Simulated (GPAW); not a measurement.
Runs of GPAW 26.7.0 on PbF2 (Fluorocronite). Symmetry: Fm-3m, No. 225, cubic system. Conventional cell: a = 5.927 Å, b = 5.927 Å, c = 5.927 Å, α = 90.00°, β = 90.00°, γ = 90.00°. Around Pb (site symmetry m-3m) lie 8 F at 2.57 Å. F (site symmetry -43m) is surrounded by 4 Pb at 2.57 Å. 

```tsv
cell	target pressure	gap on the mesh (eV)	pressure (GPa)
relaxed to 30 GPa	30 GPa	(a)	30.1
relaxed to 20 GPa	20 GPa	4.08	20.0
relaxed to 2 GPa	2 GPa	4.21	2.0
relaxed to 5 GPa	5 GPa	(b)	4.9
relaxed	-	4.22	0.1
```

Alike in all rows: task relaxation of cell and atoms; level PBEsol; potentials or basis PAW data sets generated in the run's folder for this functional, pw; no spin polarisation; k mesh 8 × 8 × 8; cutoff (eV) 800; smearing fermi-dirac 0.05 eV.

Problem. Fill in the values left out.

Solution. (a) 3.95; (b) 4.19.

Caveats: the real-space grid changes only in steps as the cell moves; spin-orbit coupling is left out, which as a rule narrows the gap of such compounds by several tenths of an eV.

A k mesh can miss the band edges, and the runs leave out spin-orbit coupling on Pb.

Run times: 5 timed runs behind this (PBEsol cell relaxation; inputs of 3 atoms) took 1.9 to 3.1 min of wall time each (median 2.5 min), on one thread of Arm Neoverse V1. The hosts were shared with other jobs.
